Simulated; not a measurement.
# ClF: one candidate structure, part 2 of 4

Where does ClF go from the start given, structure listed in a database for this formula (P2_1/c, No. 14)?

DFT PBE, scalar-relativistic, plane waves, PAW. Earlier steps stand in the parts before.

## 3. Coarse relaxation

Contents of input.yaml:

```yaml
crystal:
  lattice:
    - [6.2461565885, 0.0, 0.0]
    - [0.0, 3.79272931, 0.0]
    - [-1.6461363725, 0.0, 6.2802283015]
  atoms:
    - { symbol: Cl, position: [0.16249374, 0.51010383, 0.29268154] }
    - { symbol: Cl, position: [0.83750626, 0.01010383, 0.20731846] }
    - { symbol: Cl, position: [0.83750626, 0.48989617, 0.70731846] }
    - { symbol: Cl, position: [0.16249374, 0.98989617, 0.79268154] }
    - { symbol: F, position: [0.37907052, 0.77998517, 0.35081091] }
    - { symbol: F, position: [0.62092948, 0.27998517, 0.14918909] }
    - { symbol: F, position: [0.62092948, 0.22001483, 0.64918909] }
    - { symbol: F, position: [0.37907052, 0.72001483, 0.85081091] }
basis:
  ecutwfc: 420
kpoints:
  mp_grid: { grid: [4, 4, 4] }
hamiltonian:
  xc: pbe
scf:
  occupations: { method: gaussian, width: 0.1 }
  lower_state_search: "off"
output:
  forces: true
  stress: true
  eigenvalues: true
relax:
  adjacent_minimum: "off"
  f_tol: 0.04
  max_steps: 70
  cell: { stress_tol: 0.4 }
```

On the command line:

```bash
dft run input.yaml --threads 1 --pin off --max-ram 2560MiB --backend cpu --events-out ev --progress --plain --runs-dir out
```

Log:

```text
Warning: RAYON_NUM_THREADS=1 ignored (pool sized by the plan → 1); use --threads N
Engine: dft, x86_64-unknown-linux-gnu
Pseudopotentials: kind: paw
Pseudopotential: Cl, paw, valence charge 7, recommended cutoff 420 eV (normal), Cl.paw
Pseudopotential: F, paw, valence charge 7, recommended cutoff 420 eV (normal), F.paw
Functional definition: PBE
  parameter kappa = 0.804
  parameter beta = 0.06672455060314922
  exchange = pbe_x(kappa = kappa, mu = beta*pi^2/3)
  correlation = pbe_c(beta = beta)
Crystal: 8 atoms, lattice volume = 148.778 Å³
Basis set: ecut = 420 eV, 2921 PW (Γ), exchange–correlation on 90×54×90 points (8 copies of the dense FFT grid, shifted against one another)
Bands: 36, of which v1, the nominal top of the filled ones, is band 28 counted from 1 (27 counted from 0)
Symmetry: 4 space group operations
Space group: P21/c (ITA 14), of the structure as read, at distance tolerance 5.3e-5 Å
k-points: 30 of 64
Non-local potential: Cl, projectors of the file, l = 0: 2, l = 1: 2, l = 2: 2
Non-local potential: F, projectors of the file, l = 0: 2, l = 1: 2, l = 2: 1
PAW form: soft (Blöchl's): semilocal exchange-correlation on the pseudo side does not see the compensation charge
PAW one-centre angular grid: Cl, 110 points (default); XC on 64 Gauss nodes
PAW one-centre angular grid: F, 110 points (default); XC on 64 Gauss nodes
Initial density: superposition of atomic densities (neutral atoms: chi_scale 0, normalization atom), corrected by the library's trained network
Initial wavefunctions: pseudopotential atomic-orbital guess
Functional: x = pbe(κ = 0.804, μ = 0.2195149727645171), c = pbe(β = 0.06672455060314922)
SCF iter   1: F=—  HF=-7543.014850 eV  |F-HF|=—  |Δ(HF+E_count)|=         —  Δρ=4.47e-3  dr2=1.55e-2  ethr=1.77e-3  ⟨swp⟩=6.7  Hψ=4881  notcnv=0
preconditioner: auto → Resta (q_TF=auto, 2.318 Å⁻¹)  ε∞=4.3  [insulator: Δε(μ)=2.057 eV  Ē_g=11.524 eV  σ=0.100 eV  W_gap=1.00  n_scr=34 (ndim 8)  ℏωp=21.1 eV  f_vac=0.063  D(μ)=0.00/eV (n_scr^D=0)  ε∞_Penn≈4.3]
SCF iter   2: F=—  HF=-7543.014504 eV  |F-HF|=—  |Δ(HF+E_count)|=   3.46e-4  Δρ=2.15e-3  dr2=3.18e-3  ethr=2.77e-5  ⟨swp⟩=3.0  Hψ=2162  notcnv=0
SCF iter   3: F=—  HF=-7543.014896 eV  |F-HF|=—  |Δ(HF+E_count)|=   3.92e-4  Δρ=4.16e-4  dr2=2.00e-4  ethr=5.68e-6  ⟨swp⟩=2.2  Hψ=1692  notcnv=0
SCF iter   4: F=—  HF=-7543.014932 eV  |F-HF|=—  |Δ(HF+E_count)|=   3.55e-5  Δρ=2.81e-4  dr2=7.73e-5  ethr=3.57e-7  ⟨swp⟩=2.0  Hψ=1560  notcnv=0
SCF iter   5: F=—  HF=-7543.014868 eV  |F-HF|=—  |Δ(HF+E_count)|=   6.43e-5  Δρ=7.40e-5  dr2=6.16e-6  ethr=1.38e-7  ⟨swp⟩=2.3  Hψ=1829  notcnv=0
SCF iter   6: F=—  HF=-7543.014870 eV  |F-HF|=—  |Δ(HF+E_count)|=   2.58e-6  Δρ=2.55e-5  dr2=7.93e-7  ethr=1.10e-8  ⟨swp⟩=2.0  Hψ=1680  notcnv=0
SCF iter   7: F=-7543.014871 eV  HF=-7543.014871 eV  |F-HF|=1.87e-8  |Δ(HF+E_count)|=   4.25e-7  Δρ=3.44e-6  dr2=2.09e-8  ethr=1.79e-10  ⟨swp⟩=7.7  Hψ=5080  notcnv=0
SCF 1 converged in 7 iterations: F = -7543.014871 eV  dr2 = 2.09e-8
relax step   1: F+E_penalty+E_count = -7543.01487062 eV  Δ(F+E_penalty+E_count) = +0.000e0 eV  max|allowed force component| = 4.609e-1 eV/Å  Δτ_max = 0.0000 Å  P = +2.592 GPa  Ω = 148.778 Å³  (7 SCF iters, dr2 threshold 1.00e-7 eV, accepted)
Crystal: 8 atoms, lattice volume = 164.493 Å³
Basis set: ecut = 420 eV, 3221 PW (Γ), exchange–correlation on 90×54×90 points (8 copies of the dense FFT grid, shifted against one another)
Initial density: handed on by an earlier stage of this run
Initial wavefunctions: those handed on with the density
iter 1 solved again at ethr=6.91e-4 eV; its pass at ethr=3.10e-3 eV (dr2=3.87e-1 eV) is discarded
SCF iter   1: F=—  HF=-7543.116181 eV  |F-HF|=—  |Δ(HF+E_count)|=         —  Δρ=3.27e-2  dr2=3.93e-1  ethr=6.91e-4  ⟨swp⟩=1.0  Hψ=5367  notcnv=0
preconditioner: auto → Resta (q_TF=auto, 2.280 Å⁻¹)  ε∞=4.1  [insulator: Δε(μ)=2.004 eV  Ē_g=11.389 eV  σ=0.100 eV  W_gap=1.00  n_scr=34 (ndim 8)  ℏωp=20.1 eV  f_vac=0.149  D(μ)=0.00/eV (n_scr^D=0)  ε∞_Penn≈4.1]
SCF iter   2: F=—  HF=-7543.071780 eV  |F-HF|=—  |Δ(HF+E_count)|=   4.44e-2  Δρ=1.59e-2  dr2=7.89e-2  ethr=6.91e-4  ⟨swp⟩=2.9  Hψ=2107  notcnv=0
SCF iter   3: F=—  HF=-7543.072378 eV  |F-HF|=—  |Δ(HF+E_count)|=   5.98e-4  Δρ=6.13e-3  dr2=2.21e-2  ethr=1.41e-4  ⟨swp⟩=2.2  Hψ=1849  notcnv=0
SCF iter   4: F=—  HF=-7543.071961 eV  |F-HF|=—  |Δ(HF+E_count)|=   4.17e-4  Δρ=9.05e-4  dr2=1.18e-3  ethr=3.94e-5  ⟨swp⟩=2.0  Hψ=1759  notcnv=0
SCF iter   5: F=—  HF=-7543.071947 eV  |F-HF|=—  |Δ(HF+E_count)|=   1.39e-5  Δρ=1.72e-4  dr2=7.71e-5  ethr=2.12e-6  ⟨swp⟩=2.0  Hψ=2096  notcnv=0
SCF iter   6: F=—  HF=-7543.072035 eV  |F-HF|=—  |Δ(HF+E_count)|=   8.84e-5  Δρ=4.00e-5  dr2=2.61e-6  ethr=1.38e-7  ⟨swp⟩=2.5  Hψ=1617  notcnv=0
SCF iter   7: F=-7543.072037 eV  HF=-7543.072037 eV  |F-HF|=2.39e-7  |Δ(HF+E_count)|=   1.79e-6  Δρ=9.94e-6  dr2=1.33e-7  ethr=1.43e-9  ⟨swp⟩=7.9  Hψ=4725  notcnv=0
SCF 2 converged in 7 iterations: F = -7543.072037 eV  dr2 = 1.33e-7
relax step   2: F+E_penalty+E_count = -7543.07203733 eV  Δ(F+E_penalty+E_count) = -5.717e-2 eV  max|allowed force component| = 2.697e-1 eV/Å  Δτ_max = 0.0788 Å  P = +0.722 GPa  Ω = 164.493 Å³  energy of the carried Pulay correction = -3.221e-2 eV  (7 SCF iters, dr2 threshold 8.00e-7 eV, accepted)
Crystal: 8 atoms, lattice volume = 167.325 Å³
Basis set: ecut = 420 eV, 3267 PW (Γ), exchange–correlation on 90×54×90 points (8 copies of the dense FFT grid, shifted against one another)
iter 1 solved again at ethr=1.90e-3 eV; its pass at ethr=3.10e-3 eV (dr2=1.06e0 eV) is discarded
SCF iter   1: F=—  HF=-7542.923052 eV  |F-HF|=—  |Δ(HF+E_count)|=         —  Δρ=5.80e-2  dr2=1.07e0  ethr=1.90e-3  ⟨swp⟩=1.0  Hψ=5923  notcnv=0
preconditioner: auto → Resta (q_TF=auto, 2.273 Å⁻¹)  ε∞=3.4  [insulator: Δε(μ)=1.817 eV  Ē_g=13.820 eV  σ=0.100 eV  W_gap=1.00  n_scr=34 (ndim 8)  ℏωp=21.5 eV  f_vac=0.174  D(μ)=0.00/eV (n_scr^D=0)  ε∞_Penn≈3.4]
SCF iter   2: F=—  HF=-7542.935096 eV  |F-HF|=—  |Δ(HF+E_count)|=   1.20e-2  Δρ=2.84e-2  dr2=2.47e-1  ethr=1.90e-3  ⟨swp⟩=2.0  Hψ=1244  notcnv=0
SCF iter   3: F=—  HF=-7542.970307 eV  |F-HF|=—  |Δ(HF+E_count)|=   3.52e-2  Δρ=4.68e-3  dr2=2.96e-2  ethr=4.41e-4  ⟨swp⟩=3.0  Hψ=2109  notcnv=0
SCF iter   4: F=—  HF=-7542.965650 eV  |F-HF|=—  |Δ(HF+E_count)|=   4.66e-3  Δρ=1.94e-3  dr2=3.31e-3  ethr=5.29e-5  ⟨swp⟩=2.4  Hψ=2027  notcnv=0  defer=1
SCF iter   5: F=—  HF=-7542.965497 eV  |F-HF|=—  |Δ(HF+E_count)|=   1.52e-4  Δρ=4.24e-4  dr2=2.14e-4  ethr=5.90e-6  ⟨swp⟩=2.1  Hψ=1823  notcnv=0  defer=1
SCF iter   6: F=—  HF=-7542.965575 eV  |F-HF|=—  |Δ(HF+E_count)|=   7.80e-5  Δρ=7.14e-5  dr2=9.92e-6  ethr=3.82e-7  ⟨swp⟩=2.8  Hψ=1941  notcnv=0  defer=1
SCF iter   7: F=-7542.965582 eV  HF=-7542.965582 eV  |F-HF|=3.80e-7  |Δ(HF+E_count)|=   6.66e-6  Δρ=1.35e-5  dr2=4.27e-7  ethr=1.43e-9  ⟨swp⟩=7.3  Hψ=5248  notcnv=0
SCF 3 converged in 7 iterations: F = -7542.965582 eV  dr2 = 4.27e-7
relax step   3: F+E_penalty+E_count = -7542.96558248 eV  Δ(F+E_penalty+E_count) = +1.065e-1 eV  max|allowed force component| = 3.356e-1 eV/Å  Δτ_max = 0.1988 Å  P = -0.737 GPa  Ω = 167.325 Å³  energy of the carried Pulay correction = -3.767e-2 eV  (7 SCF iters, dr2 threshold 8.00e-7 eV, rejected (line search))
[... from here on, the SCF cycles and remarks between the steps are left out ...]
relax step   4: F+E_penalty+E_count = -7543.09930435 eV  Δ(F+E_penalty+E_count) = -2.727e-2 eV  max|allowed force component| = 1.160e-1 eV/Å  Δτ_max = 0.0428 Å  P = -0.159 GPa  Ω = 163.859 Å³  energy of the carried Pulay correction = -3.097e-2 eV  (9 SCF iters, accepted)
relax step   5: F+E_penalty+E_count = -7543.10381906 eV  Δ(F+E_penalty+E_count) = -4.515e-3 eV  max|allowed force component| = 5.496e-2 eV/Å  Δτ_max = 0.0124 Å  P = -0.125 GPa  Ω = 163.725 Å³  energy of the carried Pulay correction = -3.071e-2 eV  (5 SCF iters, dr2 threshold 8.00e-7 eV, accepted)
relax step   6: F+E_penalty+E_count = -7543.10593633 eV  Δ(F+E_penalty+E_count) = -2.117e-3 eV  max|allowed force component| = 2.967e-2 eV/Å  Δτ_max = 0.0051 Å  P = -0.071 GPa  Ω = 163.406 Å³  energy of the carried Pulay correction = -3.008e-2 eV  (6 SCF iters, dr2 threshold 1.89e-7 eV, accepted)
relax step   7: F+E_penalty+E_count = -7543.17144523 eV  Δ(F+E_penalty+E_count) = -6.551e-2 eV  max|allowed force component| = 2.982e-2 eV/Å  Δτ_max = 0.0000 Å  P = +0.631 GPa  Ω = 163.406 Å³  stress off target by 1.05e0 GPa  SCF on the basis re-selected at this cell (its energy is not comparable with the rows above)  (6 SCF iters)
relax step   8: F+E_penalty+E_count = -7543.18373010 eV  Δ(F+E_penalty+E_count) = -1.228e-2 eV  max|allowed force component| = 1.846e-2 eV/Å  Δτ_max = 0.0166 Å  P = +0.230 GPa  Ω = 170.827 Å³  energy of the carried Pulay correction = -2.021e-2 eV  (6 SCF iters, dr2 threshold 8.00e-7 eV, accepted)
relax step   9: F+E_penalty+E_count = -7543.17172881 eV  Δ(F+E_penalty+E_count) = +1.200e-2 eV  max|allowed force component| = 1.340e-2 eV/Å  Δτ_max = 0.0223 Å  P = -0.009 GPa  Ω = 176.085 Å³  energy of the carried Pulay correction = -3.859e-2 eV  (8 SCF iters, accepted)
relax step  10: F+E_penalty+E_count = -7543.22684114 eV  Δ(F+E_penalty+E_count) = -5.511e-2 eV  max|allowed force component| = 1.281e-2 eV/Å  Δτ_max = 0.0000 Å  P = +0.211 GPa  Ω = 176.085 Å³  stress off target by 5.07e-1 GPa  SCF on the basis re-selected at this cell (its energy is not comparable with the rows above)  (6 SCF iters)
relax step  11: F+E_penalty+E_count = -7543.22408341 eV  Δ(F+E_penalty+E_count) = +2.758e-3 eV  max|allowed force component| = 1.511e-2 eV/Å  Δτ_max = 0.0499 Å  P = +0.097 GPa  Ω = 181.318 Å³  energy of the carried Pulay correction = -1.113e-2 eV  (6 SCF iters, dr2 threshold 6.42e-7 eV, accepted)
relax step  12: F+E_penalty+E_count = -7543.20309880 eV  Δ(F+E_penalty+E_count) = +2.098e-2 eV  max|allowed force component| = 1.107e-1 eV/Å  Δτ_max = 0.0425 Å  P = -0.080 GPa  Ω = 187.181 Å³  energy of the carried Pulay correction = -2.801e-2 eV  (8 SCF iters, rejected (line search))
relax step  13: F+E_penalty+E_count = -7543.22147963 eV  Δ(F+E_penalty+E_count) = +2.604e-3 eV  max|allowed force component| = 8.170e-3 eV/Å  Δτ_max = 0.0060 Å  P = +0.079 GPa  Ω = 183.569 Å³  energy of the carried Pulay correction = -1.732e-2 eV  (8 SCF iters, accepted)
relax step  14: F+E_penalty+E_count = -7543.21507067 eV  Δ(F+E_penalty+E_count) = +6.409e-3 eV  max|allowed force component| = 2.359e-2 eV/Å  Δτ_max = 0.0113 Å  P = +0.027 GPa  Ω = 186.111 Å³  energy of the carried Pulay correction = -2.532e-2 eV  (7 SCF iters, accepted)
Basis set: ecut = 420 eV, 3637 PW (Γ), exchange–correlation on 96×54×100 points (8 copies of the dense FFT grid, shifted against one another)
iter 1 solved again at ethr=2.99e-7 eV; its pass at ethr=3.10e-3 eV (dr2=1.67e-4 eV) is discarded
SCF iter   1: F=—  HF=-7543.241022 eV  |F-HF|=—  |Δ(HF+E_count)|=         —  Δρ=6.38e-4  dr2=1.02e-4  ethr=2.99e-7  ⟨swp⟩=3.6  Hψ=7885  notcnv=0
preconditioner: auto → Resta (q_TF=auto, 2.233 Å⁻¹)  ε∞=3.2  [insulator: Δε(μ)=2.178 eV  Ē_g=13.628 eV  σ=0.100 eV  W_gap=1.00  n_scr=38 (ndim 8)  ℏωp=20.4 eV  f_vac=0.255  D(μ)=0.00/eV (n_scr^D=0)  ε∞_Penn≈3.2]
SCF iter   2: F=—  HF=-7543.244795 eV  |F-HF|=—  |Δ(HF+E_count)|=   3.77e-3  Δρ=2.86e-4  dr2=4.28e-5  ethr=1.83e-7  ⟨swp⟩=2.0  Hψ=1920  notcnv=0
SCF iter   3: F=—  HF=-7543.245868 eV  |F-HF|=—  |Δ(HF+E_count)|=   1.07e-3  Δρ=1.53e-4  dr2=6.36e-6  ethr=7.65e-8  ⟨swp⟩=2.1  Hψ=1562  notcnv=0
SCF iter   4: F=—  HF=-7543.246201 eV  |F-HF|=—  |Δ(HF+E_count)|=   3.33e-4  Δρ=1.21e-5  dr2=8.37e-8  ethr=1.14e-8  ⟨swp⟩=2.0  Hψ=1920  notcnv=0
SCF iter   5: F=—  HF=-7543.246199 eV  |F-HF|=—  |Δ(HF+E_count)|=   2.33e-6  Δρ=1.36e-6  dr2=1.97e-9  ethr=9.14e-12  ⟨swp⟩=4.1  Hψ=4898  notcnv=0
SCF iter   6: F=-7543.246199 eV  HF=-7543.246199 eV  |F-HF|=1.22e-10  |Δ(HF+E_count)|=   6.39e-9  Δρ=2.29e-7  dr2=1.29e-10  ethr=3.51e-12  ⟨swp⟩=1.2  Hψ=3429  notcnv=0
SCF 15 converged in 6 iterations: F = -7543.246199 eV  dr2 = 1.29e-10
relax step  15: F+E_penalty+E_count = -7543.24619882 eV  Δ(F+E_penalty+E_count) = -3.113e-2 eV  max|allowed force component| = 2.334e-2 eV/Å  Δτ_max = 0.0000 Å  P = +0.132 GPa  Ω = 186.111 Å³  stress off target by 2.72e-1 GPa  SCF on the basis re-selected at this cell (its energy is not comparable with the rows above)  (6 SCF iters)
basis re-selected at this cell: Δ(F+E_penalty+E_count) = -3.113e-2 eV, ΔP = +0.105 GPa vs the last step (what re-selecting the basis moved, of the pressure what is left beyond the Pulay correction that the steps carried, after the strain that the cell walked since its last selection, with what the two solves' SCF thresholds leave and, on support functions, any second-order correction that the steps lacked; it is no measure of the basis error at this ecutwfc). The dense FFT grid was sized anew with the basis: this SCF ran on 48×27×50 points, the steps before it on 45×27×50, so part of this shift can come from that change (see relax.cell in the input reference). This SCF's stress stands 2.72e-1 GPa from its target on what of the cell is left free (relax.cell.stress_tol is 4.00e-1 GPa) and its largest allowed force component is 2.33e-2 eV/Å (relax.f_tol is 4.00e-2 eV/Å): within both
SCF converged after 6 iterations
Free energy (F): -7543.246199 eV
Harris-Foulkes:  -7543.246199 eV  (|F-HF|=1.22e-10)
Internal energy: -7543.246199 eV  (E = F + TS)
E sigma→0 (E₀):  -7543.246199 eV
Fermi energy:    0.178439 eV
--- Per-component energies (eV) ---
  E_band       = -468.377478
  E_kinetic    = 1452.128770
  E_local      = -4280.017785  (includes V_loc(G=0)·N_el)
  E_nonlocal   = 408.117583
  E_hartree    = 1541.017918
  E_xc         = -738.836302
  E_vxc        = -885.325211  (∫ρ·V_xc dr)
  E_paw        = -3433.524664  (= ΣΔE_a)
  E_vpaw       = -245.324975  (= ΣTr[D̂ρ^β])
  E_aug_tail   = 0.008411  (compensation charges beyond the density's cutoff)
  E_ewald      = -2492.140129
  E_smearing   = -0.000000  (= −TS)
  E_closure    = 0.000000  (closes the sum)
  Σ components = -7543.246199   (vs F -7543.246199, Δ=0.00e0)
--- Forces (eV/Å), atoms counted from 1 ---
  atom   1  Cl    -0.02334316    -0.00577558    -0.01314439
  atom   2  Cl     0.02334316    -0.00577558     0.01314439
  atom   3  Cl     0.02334316     0.00577558     0.01314439
  atom   4  Cl    -0.02334316     0.00577558    -0.01314439
  atom   5  F      0.01710649     0.00608557     0.00579750
  atom   6  F     -0.01710649     0.00608557    -0.00579750
  atom   7  F     -0.01710649    -0.00608557    -0.00579750
  atom   8  F      0.01710649    -0.00608557     0.00579750
  max |Σ_I F_I| component: 1.73e-18 eV/Å
--- Stress (GPa, compression-positive) ---
        0.130271      -0.000000      -0.040133
       -0.000000       0.004617       0.000000
       -0.040133       0.000000       0.261132
  P = ⅓ Tr σ = 0.1320 GPa (1.320 kbar)
--- Band table (eV; the first three rows and the last of 30) ---
  k-point 0: bands = ["-24.0390", "-23.9867", "-23.9742", "-23.9510", "-15.5570", "-15.4630", "-14.1445", "-14.1339", "-7.3075", "-7.1504", "-6.4719", "-6.3305", "-5.2206", "-4.8693", "-4.5911", "-4.5386", "-4.5066", "-4.4779", "-4.4037", "-4.3471", "-2.3570", "-2.2881", "-2.2377", "-1.7001", "-1.6607", "-1.6310", "-1.0711", "-0.9410", "1.6258", "1.7147", "1.9531", "2.2295", "6.2201", "8.5712", "9.0869", "9.3032"]
  k-point 1: bands = ["-24.0336", "-24.0003", "-23.9649", "-23.9522", "-15.5435", "-15.4770", "-14.1429", "-14.1355", "-7.2881", "-7.1781", "-6.4471", "-6.3483", "-5.1341", "-4.8220", "-4.6987", "-4.5862", "-4.4910", "-4.4781", "-4.3961", "-4.3565", "-2.3421", "-2.2679", "-2.1989", "-1.7749", "-1.6807", "-1.6380", "-1.0559", "-0.9640", "1.6342", "1.6881", "2.0162", "2.2016", "6.5959", "8.6866", "8.7009", "9.1429"]
  k-point 2: bands = ["-24.0191", "-24.0191", "-23.9564", "-23.9564", "-15.5105", "-15.5105", "-14.1393", "-14.1393", "-7.2371", "-7.2371", "-6.3946", "-6.3946", "-4.9213", "-4.9213", "-4.7057", "-4.7057", "-4.4807", "-4.4807", "-4.3775", "-4.3775", "-2.3047", "-2.3047", "-2.0020", "-2.0020", "-1.6580", "-1.6580", "-1.0138", "-1.0138", "1.6553", "1.6553", "2.1230", "2.1230", "7.5594", "7.5594", "8.9998", "8.9998"]
  k-point 29: bands = ["-23.9583", "-23.9583", "-23.9471", "-23.9471", "-14.8811", "-14.8811", "-14.8510", "-14.8510", "-7.1151", "-7.1151", "-7.0046", "-7.0046", "-5.1076", "-5.1076", "-4.9953", "-4.9953", "-4.6268", "-4.6268", "-4.6248", "-4.6248", "-1.7383", "-1.7383", "-1.6733", "-1.6733", "-1.5054", "-1.5054", "-1.4876", "-1.4876", "2.2672", "2.2672", "2.3524", "2.3524", "8.2740", "8.2740", "8.4121", "8.4121"]
--- Relaxed structure (12 steps of the walk, 10 accepted, 3 SCFs on fresh bases) ---
  F+E_penalty+E_count = -7543.24619882 eV   max|allowed force component| = 2.334e-2 eV/Å   (the final SCF, on the basis selected at the relaxed cell)
  cell:  # Å, volume = 186.1113 Å³
    - [6.89140537378391, 0.0, -0.10401894037379684]
    - [0.0, 3.75376030131641, 0.0]
    - [-1.9207740899009986, 0.0, 7.223453704050789]
  atoms:
    - { symbol: Cl, position: [0.14642273737981232, 0.5239323182650886, 0.29031789170106465] }
    - { symbol: Cl, position: [0.8535772626201878, 0.023932318265088442, 0.20968210829893538] }
    - { symbol: Cl, position: [0.8535772626201877, 0.4760676817349115, 0.7096821082989354] }
    - { symbol: Cl, position: [0.14642273737981232, 0.9760676817349114, 0.7903178917010645] }
    - { symbol: F, position: [0.3509219315313593, 0.7909230757525013, 0.3464382246048424] }
    - { symbol: F, position: [0.6490780684686408, 0.2909230757525013, 0.15356177539515747] }
    - { symbol: F, position: [0.6490780684686408, 0.20907692424749877, 0.6535617753951575] }
    - { symbol: F, position: [0.3509219315313593, 0.7090769242474987, 0.8464382246048426] }
```

Wall time 77 s (1 thread of Intel Xeon 6975P-C (Granite Rapids), shared host); peak memory 0.53 GiB.

Relaxation path:

```csv
step,energy from step 1 (eV/cell),largest force component (eV/Å),pressure (GPa),volume (Å³)
1,0.0000,0.4609,2.59,148.78
2,-0.0572,0.2697,0.72,164.49
3,0.0493,0.3356,-0.74,167.33
4,-0.0844,0.1160,-0.16,163.86
5,-0.0889,0.0550,-0.13,163.72
6,-0.0911,0.0297,-0.07,163.41
7,-0.1566,0.0298,0.63,163.41
8,-0.1689,0.0185,0.23,170.83
9,-0.1569,0.0134,-0.01,176.08
10,-0.2120,0.0128,0.21,176.08
11,-0.2092,0.0151,0.10,181.32
12,-0.1882,0.1107,-0.08,187.18
13,-0.2066,0.0082,0.08,183.57
14,-0.2002,0.0236,0.03,186.11
15,-0.2313,0.0233,0.13,186.11
```

Step 1 is the start. Steps 7, 10, 15 each repeat the geometry before them on a plane-wave basis chosen anew, so the energy can jump there without any move. Steps 3, 12 were tried and not accepted. The walk judges its steps with a correction for the finite basis (Pulay term) that this column leaves out, so accepted steps can climb here and lower ones be refused.

|  | before | after | change |
| --- | --- | --- | --- |
| a (Å) | 6.246 | 6.892 | +10.3 % |
| b (Å) | 3.793 | 3.754 | -1.0 % |
| c (Å) | 6.492 | 7.474 | +15.1 % |
| β (°) | 104.69 | 105.76 | +1.0 % |
| volume (Å³/atom) | 18.60 | 23.26 | +25.1 % |
| shortest distance (Å) | 1.662 | 1.687 | +1.5 % |
| space group (0.01 Å) | P2_1/c | P2_1/c | same |

The end holds layers, chains or molecules that no bond joins, and this functional has no dispersion term, so the space between them comes out too large.

Forces and stress were held to the start's 4 operations: a distortion of lower symmetry was not tested.

(Part 2 of 4 ends here.)
